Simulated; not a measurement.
# C₃H₈BF: a spread of methods and bases

Aim: run C₃H₈BF under a spread of inputs, and see what each costs and gives.

Method: the settings change from run to run; program: unnamed code, Gaussian basis.

## (1) The molecule

The geometry comes from an earlier relaxation with PBE0-D4 in a triple-zeta def2 set; it is a stationary point, not always the lowest conformer.

13 atoms, charge 0, spin multiplicity 1.

Atoms are counted from 1 here; the program's logs count them from 0.

Bond lengths: C1–C2 1.522 Å, C1–H6 1.092 Å, C1–H7 1.092 Å, C1–H8 1.092 Å, C2–B3 1.565 Å, C2–H9 1.100 Å, C2–H10 1.100 Å, B3–C4 1.564 Å, B3–F5 1.338 Å, C4–H11 1.095 Å, C4–H12 1.096 Å, C4–H13 1.091 Å. Angles: C2–C1–H6 111.8°, C2–C1–H7 111.3°, C2–C1–H8 111.3°, H6–C1–H7 107.7°, H6–C1–H8 107.7°, H7–C1–H8 106.9°, C1–C2–B3 116.9°, C1–C2–H9 110.9°, C1–C2–H10 110.9°, B3–C2–H9 107.0°, B3–C2–H10 106.9°, H9–C2–H10 103.2°, C2–B3–C4 124.9°, C2–B3–F5 118.3°, C4–B3–F5 116.8°, B3–C4–H11 110.1°, B3–C4–H12 109.9°, B3–C4–H13 113.9° and more.

## (2) PBE0-DH/pcseg-2

Set apart from the defaults: finite nuclei.

File in.yaml:

```yaml
crystal:
  periodic: [false, false, false]
  atoms:
    - {symbol: C, position_ang: [-1.043241, 1.695030, -0.080663]}
    - {symbol: C, position_ang: [0.018831, 0.706196, 0.379157]}
    - {symbol: B, position_ang: [0.039810, -0.690065, -0.326806]}
    - {symbol: C, position_ang: [1.038593, -1.846650, 0.005930]}
    - {symbol: F, position_ang: [-0.858985, -0.928393, -1.288943]}
    - {symbol: H, position_ang: [-0.981414, 2.639935, 0.463966]}
    - {symbol: H, position_ang: [-0.942171, 1.918111, -1.145118]}
    - {symbol: H, position_ang: [-2.048290, 1.292965, 0.065376]}
    - {symbol: H, position_ang: [-0.060296, 0.519742, 1.459886]}
    - {symbol: H, position_ang: [1.025890, 1.134542, 0.270857]}
    - {symbol: H, position_ang: [1.586111, -2.142618, -0.895593]}
    - {symbol: H, position_ang: [0.484436, -2.737294, 0.322890]}
    - {symbol: H, position_ang: [1.761127, -1.596301, 0.783762]}
basis:
  gaussian: {orbitals: pcseg-2, nuclear_model: gaussian}
hamiltonian: {xc: {name: PBE0-DH}}
output: {forces: true}
```

Command:

```bash
> dft run in.yaml --threads 4 --pin off --events-out ev --progress --plain --max-ram 10444MiB
```

Log, cut to the lines that bear on the results:

```text
Functional definition: PBE0-DH
  name "PBE0-DH"
  cite "Brémond & Adamo, J. Chem. Phys. 135, 024106 (2011) doi:10.1063/1.3604569"
  cite "Perdew, Burke & Ernzerhof, Phys. Rev. Lett. 77, 3865 (1996) doi:10.1103/PhysRevLett.77.3865"
[...]
1525 factors; integrals over basis functions are off by at most 9.8e-4 eV
[...]
mean field -6628.47750764 eV, -243.5920554625 hartree, gradient 9.9e-6 eV, S^2 0.000000; 0 other end points of the search recorded, 0 dependent functions left out
5 core orbitals not correlated: weight in the atoms' cores, before any rotation towards them, 1.000 or more for the frozen orbitals, at most 0.000 for the correlated occupied ones
reference -6628.47753561 eV, -243.5920564902 hartree; 15, 15 occupied and 242, 242 virtual orbitals, 1525 factors
second order -28.44712126 eV of doubles, -0.00000000 eV of singles
[...]
Total energy: -6632.03342577 eV, -243.7227330433 hartree
Atom 0 at    -1.043241     1.695030    -0.080663 Å, force    -0.052908     0.038798    -0.028191 eV/Å
Atom 1 at     0.018831     0.706196     0.379157 Å, force     0.069983     0.050598     0.089065 eV/Å
Atom 2 at     0.039810    -0.690065    -0.326806 Å, force    -0.143412    -0.034762    -0.149480 eV/Å
Atom 3 at     1.038593    -1.846650     0.005930 Å, force     0.066323    -0.091705     0.014436 eV/Å
Atom 4 at    -0.858985    -0.928393    -1.288943 Å, force     0.186441     0.047497     0.198257 eV/Å
Atom 5 at    -0.981414     2.639935     0.463966 Å, force    -0.004265    -0.148224    -0.080523 eV/Å
Atom 6 at    -0.942171     1.918111    -1.145118 Å, force    -0.011537    -0.037208     0.162010 eV/Å
Atom 7 at    -2.048290     1.292965     0.065376 Å, force     0.155178     0.057133    -0.020507 eV/Å
Atom 8 at    -0.060296     0.519742     1.459886 Å, force     0.003360     0.025899    -0.161746 eV/Å
Atom 9 at     1.025890     1.134542     0.270857 Å, force    -0.151394    -0.061628     0.008117 eV/Å
Atom 10 at     1.586111    -2.142618    -0.895593 Å, force    -0.084152     0.051477     0.133147 eV/Å
Atom 11 at     0.484436    -2.737294     0.322890 Å, force     0.077122     0.138582    -0.046114 eV/Å
Atom 12 at     1.761127    -1.596301     0.783762 Å, force    -0.110737    -0.036456    -0.118470 eV/Å
Dipole moment:     0.194041     0.045031     0.204929 e Å
```

It took 9.5 s on 4 threads of Intel Xeon at 2.60GHz, shared host; peak memory 0.87 GiB.

Largest force 0.276 eV/Å, dipole 1.37 D.

## (3) r2SCAN0/aug-cc-pVDZ

This run has unrestricted orbitals, a point charge of -1.00 e beside it, D4 dispersion.

in.yaml, as its differences from that of step 2:

```diff
@@ -17,4 +17,4 @@
 basis:
-  gaussian: {orbitals: pcseg-2, nuclear_model: gaussian}
-hamiltonian: {xc: {name: PBE0-DH}}
-output: {forces: true}
+  gaussian: {orbitals: aug-cc-pVDZ, point_charges: [{charge: -1.00, position_ang: [5.109, -0.166, -0.697]}]}
+magnetization: {spin_polarized: true, initial_magnetization: 0}
+hamiltonian: {xc: {name: r2SCAN0}, dispersion: d4}
```

Launched as before.

Log, cut to the lines that bear on the results:

```text
Functional definition: r2SCAN0
  name "r2SCAN0"
  cite "Bursch, Neugebauer, Ehlert & Grimme, J. Chem. Phys. 156, 134105 (2022) doi:10.1063/5.0086040"
  cite "Furness, Kaplan, Ning, Perdew & Sun, J. Phys. Chem. Lett. 11, 8208 (2020) doi:10.1021/acs.jpclett.0c02405"
  cite "Furness, Kaplan, Ning, Perdew & Sun, J. Phys. Chem. Lett. 11, 9248 (2020) doi:10.1021/acs.jpclett.0c03077"
  parent r2scan
[...]
1601 factors; their error is unknown
[...]
mean field -6633.44991106 eV, -243.7747879178 hartree, gradient 7.9e-5 eV, S^2 0.000000; 0 other end points of the search recorded, 0 dependent functions left out
reference -6633.44993760 eV, -243.7747888929 hartree; 20, 20 occupied and 167, 167 virtual orbitals, 1601 factors
Total energy: -6633.51017133 eV, -243.7770024418 hartree
```

Wall time 4.6 s (4 threads of Intel Xeon at 2.60GHz, shared host); peak memory 0.69 GiB.

⟨S²⟩ 0.000.

## (4) CCSD/def2-TZVP

Set apart from the defaults: multiplicity 3, coordinates scaled by 1.05, a grid of angular degree 11, a point charge of 0.50 e beside it, the search for lower states set to full.

File in.yaml:

```yaml
crystal:
  periodic: [false, false, false]
  atoms:
    - {symbol: C, position_ang: [-1.095404, 1.779781, -0.084696]}
    - {symbol: C, position_ang: [0.019772, 0.741505, 0.398115]}
    - {symbol: B, position_ang: [0.041801, -0.724569, -0.343146]}
    - {symbol: C, position_ang: [1.090522, -1.938983, 0.006227]}
    - {symbol: F, position_ang: [-0.901934, -0.974813, -1.353390]}
    - {symbol: H, position_ang: [-1.030484, 2.771932, 0.487164]}
    - {symbol: H, position_ang: [-0.989280, 2.014017, -1.202374]}
    - {symbol: H, position_ang: [-2.150705, 1.357614, 0.068645]}
    - {symbol: H, position_ang: [-0.063311, 0.545729, 1.532880]}
    - {symbol: H, position_ang: [1.077185, 1.191269, 0.284399]}
    - {symbol: H, position_ang: [1.665416, -2.249749, -0.940373]}
    - {symbol: H, position_ang: [0.508658, -2.874158, 0.339034]}
    - {symbol: H, position_ang: [1.849183, -1.676116, 0.822950]}
basis:
  gaussian: {orbitals: def2-TZVP, final_grid: {core_spheres: 5, valence_spheres: 4, degree: 11}, point_charges: [{charge: 0.50, position_ang: [6.501, 0.549, -0.731]}]}
magnetization: {spin_polarized: true, initial_magnetization: 2}
hamiltonian: {xc: {name: HF}}
correlation: {method: ccsd}
scf: {lower_state_search: full}
```

Same command.

Log, cut to the lines that bear on the results:

```text
Functional definition: HF
  name "HF"
  cite "Fock, Z. Phys. 61, 126 (1930) doi:10.1007/BF01340294"
  parent pbe
[...]
1411 factors; integrals over basis functions are off by at most 1.0e-3 eV
[...]
mean field -6593.36192760 eV, -242.3015816981 hartree, gradient 7.5e-6 eV, S^2 2.012782; 8 other end points of the search recorded, 0 dependent functions left out
determinant -6593.36192760 eV, -242.3015816981 hartree, with singles and doubles -6618.23328896 eV, -243.2155873695 hartree
determinant -6591.29772085 eV, -242.2257234991 hartree, with singles and doubles -6616.24934683 eV, -243.1426788412 hartree
5 core orbitals not correlated: weight in the atoms' cores, before any rotation towards them, 1.000 or more for the frozen orbitals, at most 0.000 for the correlated occupied ones
reference -6593.36192760 eV, -242.3015816981 hartree; 16, 14 occupied and 182, 184 virtual orbitals, 1411 factors
second order -23.19180337 eV of doubles, -0.00000000 eV of singles
cycle   1  -24.67848782 eV  change    -2.0e0 eV  update   3.2e-2
[...]
cycle  13  -24.75984543 eV  change   -2.6e-5 eV  update   2.4e-5
Total energy: -6618.12177303 eV, -243.2114892347 hartree
```

It took 86 s on 4 threads of Intel Xeon at 2.60GHz, shared host; peak memory 8.1 GiB.

⟨S²⟩ 2.013, T1 0.035.

## (5) rPW86-PBE/6-31G*

Options: unrestricted orbitals, coordinates scaled by 0.96, D3(BJ) with three-body dispersion, relativity set to none, high accuracy.

File in.yaml:

```yaml
crystal:
  periodic: [false, false, false]
  atoms:
    - {symbol: C, position_ang: [-1.001512, 1.627229, -0.077436]}
    - {symbol: C, position_ang: [0.018077, 0.677948, 0.363991]}
    - {symbol: B, position_ang: [0.038218, -0.662463, -0.313733]}
    - {symbol: C, position_ang: [0.997049, -1.772784, 0.005693]}
    - {symbol: F, position_ang: [-0.824626, -0.891257, -1.237386]}
    - {symbol: H, position_ang: [-0.942157, 2.534338, 0.445407]}
    - {symbol: H, position_ang: [-0.904484, 1.841387, -1.099314]}
    - {symbol: H, position_ang: [-1.966359, 1.241247, 0.062761]}
    - {symbol: H, position_ang: [-0.057884, 0.498952, 1.401490]}
    - {symbol: H, position_ang: [0.984855, 1.089160, 0.260022]}
    - {symbol: H, position_ang: [1.522666, -2.056913, -0.859769]}
    - {symbol: H, position_ang: [0.465059, -2.627802, 0.309974]}
    - {symbol: H, position_ang: [1.690682, -1.532449, 0.752412]}
basis:
  gaussian: {orbitals: "6-31G*"}
magnetization: {spin_polarized: true, initial_magnetization: 0}
hamiltonian: {xc: {name: rPW86-PBE}, dispersion: d3bjatm, pseudopotentials: {relativity: none}}
accuracy: high
output: {forces: true}
```

Same command.

Log, cut to the lines that bear on the results:

```text
Functional definition: rPW86-PBE
  name "rPW86-PBE"
  cite "Murray, Lee & Langreth, J. Chem. Theory Comput. 5, 2754 (2009) doi:10.1021/ct900365q"
  cite "Perdew, Burke & Ernzerhof, Phys. Rev. Lett. 77, 3865 (1996) doi:10.1103/PhysRevLett.77.3865"
  parent pbe
[...]
2204 factors; integrals over basis functions are off by at most 5.3e-9 eV
[...]
mean field -6649.49367523 eV, -244.3643853761 hartree, gradient 8.0e-8 eV, S^2 0.000000; 0 other end points of the search recorded, 0 dependent functions left out
[...]
reference -6649.49368569 eV, -244.3643857604 hartree; 20, 20 occupied and 71, 71 virtual orbitals, 2204 factors
Total energy: -6649.72065153 eV, -244.3727266012 hartree
Atom 0 at    -1.001512     1.627229    -0.077436 Å, force    -0.174646     0.276429    -0.016555 eV/Å
Atom 1 at     0.018077     0.677948     0.363991 Å, force     0.149233    -0.036451     0.123477 eV/Å
[...]
Atom 3 at     0.997049    -1.772784     0.005693 Å, force     0.230536    -0.025852     0.187100 eV/Å
Atom 4 at    -0.824626    -0.891257    -1.237386 Å, force    -2.554706    -0.659251    -2.725124 eV/Å
Atom 5 at    -0.942157     2.534338     0.445407 Å, force     0.029290     1.792922     0.952830 eV/Å
Atom 6 at    -0.904484     1.841387    -1.099314 Å, force     0.119798     0.461583    -1.962732 eV/Å
Atom 7 at    -1.966359     1.241247     0.062761 Å, force    -1.889270    -0.673933     0.236156 eV/Å
Atom 8 at    -0.057884     0.498952     1.401490 Å, force    -0.070747    -0.331627     1.916533 eV/Å
Atom 9 at     0.984855     1.089160     0.260022 Å, force     1.798935     0.725962    -0.131986 eV/Å
Atom 10 at     1.522666    -2.056913    -0.859769 Å, force     0.991556    -0.554735    -1.576925 eV/Å
Atom 11 at     0.465059    -2.627802     0.309974 Å, force    -0.945062    -1.597813     0.565624 eV/Å
Atom 12 at     1.690682    -1.532449     0.752412 Å, force     1.360531     0.397307     1.428645 eV/Å
Dipole moment:     0.134925     0.006757     0.130434 e Å
```

Wall time 8 s (4 threads of Intel Xeon at 2.60GHz, shared host); peak memory 0.63 GiB.

Largest force 3.793 eV/Å, dipole 0.90 D, ⟨S²⟩ 0.000.

## (6) revPBE/aug-cc-pVDZ

File in.yaml:

```yaml
crystal:
  periodic: [false, false, false]
  atoms:
    - {symbol: C, position_ang: [-1.043241, 1.695030, -0.080663]}
    - {symbol: C, position_ang: [0.018831, 0.706196, 0.379157]}
    - {symbol: B, position_ang: [0.039810, -0.690065, -0.326806]}
    - {symbol: C, position_ang: [1.038593, -1.846650, 0.005930]}
    - {symbol: F, position_ang: [-0.858985, -0.928393, -1.288943]}
    - {symbol: H, position_ang: [-0.981414, 2.639935, 0.463966]}
    - {symbol: H, position_ang: [-0.942171, 1.918111, -1.145118]}
    - {symbol: H, position_ang: [-2.048290, 1.292965, 0.065376]}
    - {symbol: H, position_ang: [-0.060296, 0.519742, 1.459886]}
    - {symbol: H, position_ang: [1.025890, 1.134542, 0.270857]}
    - {symbol: H, position_ang: [1.586111, -2.142618, -0.895593]}
    - {symbol: H, position_ang: [0.484436, -2.737294, 0.322890]}
    - {symbol: H, position_ang: [1.761127, -1.596301, 0.783762]}
basis:
  gaussian: {orbitals: aug-cc-pVDZ}
hamiltonian: {xc: {name: revPBE}}
output: {forces: true}
```

The command is unchanged.

Log, cut to the lines that bear on the results:

```text
Functional definition: revPBE
  name "revPBE"
  cite "Zhang & Yang, Phys. Rev. Lett. 80, 890 (1998) doi:10.1103/PhysRevLett.80.890"
  cite "Perdew, Burke & Ernzerhof, Phys. Rev. Lett. 77, 3865 (1996) doi:10.1103/PhysRevLett.77.3865"
[...]
1601 factors; their error is unknown
[...]
mean field -6635.28971472 eV, -243.8423994551 hartree, gradient 1.2e-5 eV, S^2 0.000000; 0 other end points of the search recorded, 0 dependent functions left out
[...]
reference -6635.28982993 eV, -243.8424036891 hartree; 20, 20 occupied and 167, 167 virtual orbitals, 1601 factors
Total energy: -6635.28982993 eV, -243.8424036891 hartree
Atom 0 at    -1.043241     1.695030    -0.080663 Å, force    -0.014458     0.061393     0.018443 eV/Å
Atom 1 at     0.018831     0.706196     0.379157 Å, force    -0.048711    -0.088191    -0.090098 eV/Å
[...]
Atom 3 at     1.038593    -1.846650     0.005930 Å, force    -0.041446     0.095551     0.004496 eV/Å
Atom 4 at    -0.858985    -0.928393    -1.288943 Å, force    -1.013642    -0.283146    -1.092667 eV/Å
Atom 5 at    -0.981414     2.639935     0.463966 Å, force     0.013623     0.423343     0.231187 eV/Å
Atom 6 at    -0.942171     1.918111    -1.145118 Å, force     0.033928     0.120707    -0.460564 eV/Å
Atom 7 at    -2.048290     1.292965     0.065376 Å, force    -0.447571    -0.151821     0.066588 eV/Å
Atom 8 at    -0.060296     0.519742     1.459886 Å, force    -0.011458    -0.072340     0.450540 eV/Å
Atom 9 at     1.025890     1.134542     0.270857 Å, force     0.421557     0.172770    -0.023596 eV/Å
Atom 10 at     1.586111    -2.142618    -0.895593 Å, force     0.240625    -0.146243    -0.371127 eV/Å
Atom 11 at     0.484436    -2.737294     0.322890 Å, force    -0.214774    -0.391241     0.132124 eV/Å
Atom 12 at     1.761127    -1.596301     0.783762 Å, force     0.319478     0.093146     0.336231 eV/Å
Dipole moment:     0.172144     0.040498     0.182224 e Å
```

Wall time 1.9 s (4 threads of Intel Xeon at 2.60GHz, shared host).

Largest force 1.517 eV/Å, dipole 1.22 D.

(Part 1 of 2 ends here.)
